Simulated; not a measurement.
# CuH4 (doublet): one geometry, many settings

Aim: run CuH4 (doublet) at one geometry under a spread of methods and options, and see what each costs and gives.

Method: the settings change from run to run; program: unnamed code, Gaussian basis.

25 further runs of the same task are left out: 5 for a known fault of the program, 11 that didn't finish, 9 set aside as unsound or not needed.

**1. The geometry**

The geometry is a PBE0/def2-TZVP stationary point (not a proven minimum).

5 atoms, charge 0, spin multiplicity 2.

Atoms are counted from 1 here; the program's logs count them from 0.

Bond lengths: Cu1–H2 1.572 Å, Cu1–H3 1.572 Å, Cu1–H4 1.572 Å, Cu1–H5 1.572 Å. Angles: H2–Cu1–H3 35.7°, H2–Cu1–H4 144.3°, H2–Cu1–H5 180.0°, H3–Cu1–H4 180.0°, H3–Cu1–H5 144.3°, H4–Cu1–H5 35.7°.

**2. NEVPT4(SD)(7,4)/6-31G**

in.yaml reads:

```yaml
crystal:
  periodic: [false, false, false]
  atoms:
    - {symbol: Cu, position_ang: [0.000000, 0.000000, 0.000000]}
    - {symbol: H, position_ang: [0.000000, 0.481552, 1.496401]}
    - {symbol: H, position_ang: [0.000000, -0.481552, 1.496401]}
    - {symbol: H, position_ang: [0.000000, 0.481552, -1.496401]}
    - {symbol: H, position_ang: [0.000000, -0.481552, -1.496401]}
basis:
  gaussian: {orbitals: 6-31G}
magnetization: {spin_polarized: false, initial_magnetization: 1}
correlation: {method: fic_nevpt4_sd, electrons: outside_noble_gas, active_space: {window: {electrons: 7, orbitals: 4}, states: [{multiplicity: 2, weights: [0.5, 1, 1]}], root: 0}}
```

Launch:

```sh
> dft run in.yaml --threads 1 --pin off --events-out ev --progress --plain --max-ram 2393MiB
```

Log:

```text
Functional definition: HF
  name "HF"
  cite "Fock, Z. Phys. 61, 126 (1930) doi:10.1007/BF01340294"
  parent pbe
  exchange = exact_x
  correlation = 0
706 factors; integrals over basis functions are off by at most 2.0e-7 eV
mean field evaluation 1: about -44644.0187 eV, gradient 4.8e1 eV
mean field evaluation 2: about -44644.0619 eV, gradient 4.8e1 eV
mean field evaluation 4: about -44647.5230 eV, gradient 3.5e0 eV
mean field evaluation 8: about -44647.5718 eV, gradient 1.7e-1 eV
mean field evaluation 16: about -44633.6947 eV, gradient 6.9e1 eV
mean field evaluation 32: about -44641.3820 eV, gradient 1.3e0 eV
mean field evaluation 64: about -44645.4039 eV, gradient 2.1e-5 eV
mean field evaluation 96: about -44645.4025 eV, gradient 7.9e-2 eV
mean field evaluation 128: about -44644.2894 eV, gradient 2.2e1 eV
mean field -44647.57208433 eV, -1640.7680108877 hartree, gradient 4.1e-6 eV, S^2 0.750000; 7 other end points of the search recorded, 0 dependent functions left out
reference -44647.57208433 eV, -1640.7680108877 hartree; 17, 16 occupied and 20, 21 virtual orbitals, 706 factors
state -44645.37388346 eV, -1640.6872284960 hartree
state -44645.34608430 eV, -1640.6862068956 hartree
state -44645.23489841 eV, -1640.6821208893 hartree
state -44645.37388346 eV, -1640.6872284960 hartree; corrected -44651.74751698 eV, -1640.9214552075 hartree
state -44645.34608430 eV, -1640.6862068956 hartree; corrected -44651.71264858 eV, -1640.9201738175 hartree
state -44645.23489841 eV, -1640.6821208893 hartree; corrected -44651.69363501 eV, -1640.9194750817 hartree
1 active orbitals were swapped for others, from the solution at -44645.02047522 eV, -1640.6742409827 hartree to that at -44645.31008882 eV, -1640.6848840861 hartree; typed "places" are swapped only where nearly empty or full, and so, without "given_window_search", are "orbital_numbers", "shells" and a window whose orbitals a file names under [Active]
WARN: 1 active orbitals are nearly empty or full. The corrections depend on them more than the energy does, and are more stable in an active space without them
Total energy: -44651.74751698 eV, -1640.9214552075 hartree
```

Wall time 15 s (1 thread of Arm Neoverse V2, shared host).

From the report: 2 determinants; active occupations (of the averaged states) 2.00, 1.80, 1.60, 1.60. The report marks this result as in doubt.

**3. HF/def2-SVP**

in.yaml reads:

```yaml
crystal:
  periodic: [false, false, false]
  atoms:
    - {symbol: Cu, position_ang: [0.000000, 0.000000, 0.000000]}
    - {symbol: H, position_ang: [0.000000, 0.481552, 1.496401]}
    - {symbol: H, position_ang: [0.000000, -0.481552, 1.496401]}
    - {symbol: H, position_ang: [0.000000, 0.481552, -1.496401]}
    - {symbol: H, position_ang: [0.000000, -0.481552, -1.496401]}
basis:
  gaussian: {orbitals: def2-SVP}
magnetization: {spin_polarized: true, initial_magnetization: 1}
hamiltonian: {xc: hf, pseudopotentials: {relativity: none}}
output: {orbitals: {seedname: orbitals}}
```

Launched as before.

Log:

```text
Functional definition: HF
  name "HF"
  cite "Fock, Z. Phys. 61, 126 (1930) doi:10.1007/BF01340294"
  parent pbe
  exchange = exact_x
  correlation = 0
558 factors; integrals over basis functions are off by at most 9.3e-4 eV
mean field evaluation 1: about -44646.1194 eV, gradient 3.1e1 eV
mean field evaluation 2: about -44646.3034 eV, gradient 3.1e1 eV
mean field evaluation 4: about -44649.8022 eV, gradient 2.3e0 eV
mean field evaluation 8: about -44649.8999 eV, gradient 1.6e-1 eV
mean field evaluation 16: about -44643.7636 eV, gradient 2.2e1 eV
mean field evaluation 32: about -44642.0662 eV, gradient 2.6e1 eV
mean field -44649.90056240 eV, -1640.8535808787 hartree, gradient 6.6e-5 eV, S^2 0.779146; 0 other end points of the search recorded, 0 dependent functions left out
reference -44649.90056240 eV, -1640.8535808787 hartree; 17, 16 occupied and 34, 35 virtual orbitals, 558 factors
Total energy: -44649.90056240 eV, -1640.8535808787 hartree
```

Wall time 0.78 s (1 thread of Arm Neoverse V2, shared host).

From the report: ⟨S²⟩ of the determinant 0.779 (pure doublet: 0.75).

**4. CCSD on ROHF/def2-SVP**

in.yaml, as its differences from that of step 3:

```diff
@@ -10,4 +10,3 @@
   gaussian: {orbitals: def2-SVP}
-magnetization: {spin_polarized: true, initial_magnetization: 1}
-hamiltonian: {xc: hf, pseudopotentials: {relativity: none}}
-output: {orbitals: {seedname: orbitals}}
+magnetization: {spin_polarized: false, initial_magnetization: 1}
+correlation: {method: ccsd, electrons: outside_noble_gas}
```

The command is unchanged.

Log:

```text
Functional definition: HF
  name "HF"
  cite "Fock, Z. Phys. 61, 126 (1930) doi:10.1007/BF01340294"
  parent pbe
  exchange = exact_x
  correlation = 0
558 factors; integrals over basis functions are off by at most 9.3e-4 eV
mean field evaluation 1: about -44646.1347 eV, gradient 4.3e1 eV
mean field evaluation 2: about -44646.3211 eV, gradient 4.3e1 eV
mean field evaluation 4: about -44649.7515 eV, gradient 2.5e0 eV
mean field evaluation 8: about -44649.7935 eV, gradient 1.1e-1 eV
mean field evaluation 16: about -44643.9208 eV, gradient 3.8e1 eV
mean field evaluation 32: about -44647.4587 eV, gradient 4.0e0 eV
mean field evaluation 64: about -44641.8675 eV, gradient 8.8e-2 eV
mean field evaluation 96: about -44644.4741 eV, gradient 1.9e1 eV
mean field -44649.79356395 eV, -1640.8496487581 hartree, gradient 2.8e-6 eV, S^2 0.750000; 2 other end points of the search recorded, 0 dependent functions left out
mean field evaluation 128: about -44637.8235 eV, gradient 3.9e1 eV
determinant -44649.79356395 eV, -1640.8496487581 hartree, with singles and doubles -44659.91188223 eV, -1641.2214900963 hartree
determinant -44647.53399278 eV, -1640.7666110491 hartree, with singles and doubles -44657.38242032 eV, -1641.1285340859 hartree
determinant -44646.61304305 eV, -1640.7327667710 hartree, with singles and doubles -44656.60719930 eV, -1641.1000452389 hartree
9 core orbitals not correlated: weight in the atoms' cores, before any rotation towards them, 1.000 or more for the frozen orbitals, at most 0.000 for the correlated occupied ones
reference -44649.79356395 eV, -1640.8496487581 hartree; 8, 7 occupied and 34, 35 virtual orbitals, 558 factors
second order -10.84421259 eV of doubles, -0.03917615 eV of singles
cycle   1  -10.11941796 eV  change   -1.1e-3 eV  update   2.1e-3
cycle   2  -10.11875510 eV  change    6.6e-4 eV  update   1.2e-3
cycle   3  -10.11790968 eV  change    8.5e-4 eV  update   8.3e-4
cycle   4  -10.11899129 eV  change   -1.1e-3 eV  update   1.8e-4
cycle   5  -10.11935738 eV  change   -3.7e-4 eV  update   8.7e-5
cycle   6  -10.11920435 eV  change    1.5e-4 eV  update   3.4e-5
cycle   7  -10.11921603 eV  change   -1.2e-5 eV  update   2.4e-5
cycle   8  -10.11920671 eV  change    9.3e-6 eV  update   7.3e-6
Total energy: -44659.91277066 eV, -1641.2215227458 hartree
```

It took 3.5 s on 1 thread of Arm Neoverse V2, shared host.

From the report: correlation -10.1192 eV; T1 0.028; largest double amplitude 0.05.

**5. MP2 on UHF/STO-3G**

in.yaml, as its differences from that of step 4:

```diff
@@ -9,4 +9,4 @@
 basis:
-  gaussian: {orbitals: def2-SVP}
-magnetization: {spin_polarized: false, initial_magnetization: 1}
-correlation: {method: ccsd, electrons: outside_noble_gas}
+  gaussian: {orbitals: STO-3G}
+magnetization: {spin_polarized: true, initial_magnetization: 1}
+correlation: {method: mp2, electrons: outside_noble_gas}
```

Same command.

Log:

```text
Functional definition: HF
  name "HF"
  cite "Fock, Z. Phys. 61, 126 (1930) doi:10.1007/BF01340294"
  parent pbe
  exchange = exact_x
  correlation = 0
209 factors; integrals over basis functions are off by at most 2.3e-3 eV
mean field evaluation 1: about -43989.5617 eV, gradient 1.4e2 eV
mean field evaluation 2: about -43991.9196 eV, gradient 1.4e2 eV
mean field evaluation 4: about -44027.8654 eV, gradient 1.4e2 eV
mean field evaluation 8: about -44082.6984 eV, gradient 5.4e1 eV
mean field evaluation 16: about -44146.9672 eV, gradient 5.6e0 eV
mean field evaluation 32: about -44148.3541 eV, gradient 6.9e-2 eV
mean field evaluation 64: about -44138.9346 eV, gradient 3.9e0 eV
mean field evaluation 96: about -44149.6032 eV, gradient 6.8e-1 eV
mean field evaluation 128: about -44149.1866 eV, gradient 9.2e0 eV
mean field evaluation 160: about -44149.4148 eV, gradient 4.2e-2 eV
mean field evaluation 192: about -44150.7043 eV, gradient 4.3e-2 eV
mean field evaluation 224: about -44150.7014 eV, gradient 4.2e-2 eV
mean field evaluation 256: about -44150.7015 eV, gradient 2.7e-4 eV
mean field evaluation 288: about -44150.6736 eV, gradient 4.4e-1 eV
mean field evaluation 320: about -44150.6964 eV, gradient 2.7e-1 eV
mean field evaluation 352: about -44142.2109 eV, gradient 2.5e0 eV
mean field evaluation 384: about -44150.6991 eV, gradient 1.2e-1 eV
mean field evaluation 416: about -44150.3937 eV, gradient 2.0e0 eV
mean field evaluation 448: about -44140.2200 eV, gradient 6.7e0 eV
mean field evaluation 480: about -44145.7468 eV, gradient 6.3e0 eV
mean field evaluation 512: about -44147.1811 eV, gradient 1.7e0 eV
mean field evaluation 544: about -44150.7001 eV, gradient 2.8e-1 eV
mean field -44150.70453262 eV, -1622.5084651513 hartree, gradient 3.1e-6 eV, S^2 1.874660; 29 other end points of the search recorded, 0 dependent functions left out
9 core orbitals not correlated: weight in the atoms' cores, before any rotation towards them, 0.993 or more for the frozen orbitals, at most 0.007 for the correlated occupied ones
reference -44150.70453262 eV, -1622.5084651513 hartree; 8, 7 occupied and 5, 6 virtual orbitals, 209 factors
second order -1.65312999 eV of doubles, -0.00000000 eV of singles
Total energy: -44152.35766261 eV, -1622.5692165580 hartree
```

Run time: 2.3 s. Hardware: 1 thread of Arm Neoverse V2, shared host.

From the report: ⟨S²⟩ of the determinant 1.875 (pure doublet: 0.75). The determinant is far from a pure spin state, so its energy mixes those of several spin states (harmless only where they are near-degenerate, as at dissociation).

**6. CCSD on ROHF/def2-SVP**

in.yaml, as its differences from that of step 5:

```diff
@@ -9,4 +9,4 @@
 basis:
-  gaussian: {orbitals: STO-3G}
-magnetization: {spin_polarized: true, initial_magnetization: 1}
-correlation: {method: mp2, electrons: outside_noble_gas}
+  gaussian: {orbitals: def2-SVP}
+magnetization: {spin_polarized: false, initial_magnetization: 1}
+correlation: {method: ccsd, electrons: valence}
```

Same command.

Log:

```text
Functional definition: HF
  name "HF"
  cite "Fock, Z. Phys. 61, 126 (1930) doi:10.1007/BF01340294"
  parent pbe
  exchange = exact_x
  correlation = 0
558 factors; integrals over basis functions are off by at most 9.3e-4 eV
mean field evaluation 1: about -44646.1347 eV, gradient 4.3e1 eV
mean field evaluation 2: about -44646.3211 eV, gradient 4.3e1 eV
mean field evaluation 4: about -44649.7515 eV, gradient 2.5e0 eV
mean field evaluation 8: about -44649.7935 eV, gradient 1.1e-1 eV
mean field evaluation 16: about -44643.9208 eV, gradient 3.8e1 eV
mean field evaluation 32: about -44647.4587 eV, gradient 4.0e0 eV
mean field evaluation 64: about -44641.8675 eV, gradient 8.8e-2 eV
mean field evaluation 96: about -44644.4741 eV, gradient 1.9e1 eV
mean field -44649.79356395 eV, -1640.8496487581 hartree, gradient 2.8e-6 eV, S^2 0.750000; 2 other end points of the search recorded, 0 dependent functions left out
mean field evaluation 128: about -44637.8235 eV, gradient 3.9e1 eV
determinant -44649.79356395 eV, -1640.8496487581 hartree, with singles and doubles -44661.88606917 eV, -1641.2940401284 hartree
determinant -44647.53399278 eV, -1640.7666110491 hartree, with singles and doubles -44659.33377096 eV, -1641.2002448990 hartree
determinant -44646.61304305 eV, -1640.7327667710 hartree, with singles and doubles -44658.56341364 eV, -1641.1719347899 hartree
5 core orbitals not correlated: weight in the atoms' cores, before any rotation towards them, 1.000 or more for the frozen orbitals, at most 0.000 for the correlated occupied ones
reference -44649.79356395 eV, -1640.8496487581 hartree; 12, 11 occupied and 34, 35 virtual orbitals, 558 factors
second order -13.01492288 eV of doubles, -0.03919772 eV of singles
cycle   1  -12.09481371 eV  change   -2.3e-3 eV  update   3.1e-3
cycle   2  -12.09402566 eV  change    7.9e-4 eV  update   1.8e-3
cycle   3  -12.09259645 eV  change    1.4e-3 eV  update   1.3e-3
cycle   4  -12.09466124 eV  change   -2.1e-3 eV  update   3.1e-4
cycle   5  -12.09531644 eV  change   -6.6e-4 eV  update   1.5e-4
cycle   6  -12.09504605 eV  change    2.7e-4 eV  update   6.0e-5
cycle   7  -12.09506053 eV  change   -1.4e-5 eV  update   4.6e-5
cycle   8  -12.09503438 eV  change    2.6e-5 eV  update   1.6e-5
Total energy: -44661.88859833 eV, -1641.2941330733 hartree
```

It took 6 s on 1 thread of Arm Neoverse V2, shared host.

From the report: correlation -12.0950 eV; T1 0.027; largest double amplitude 0.05.

[end of part 1 of 2]
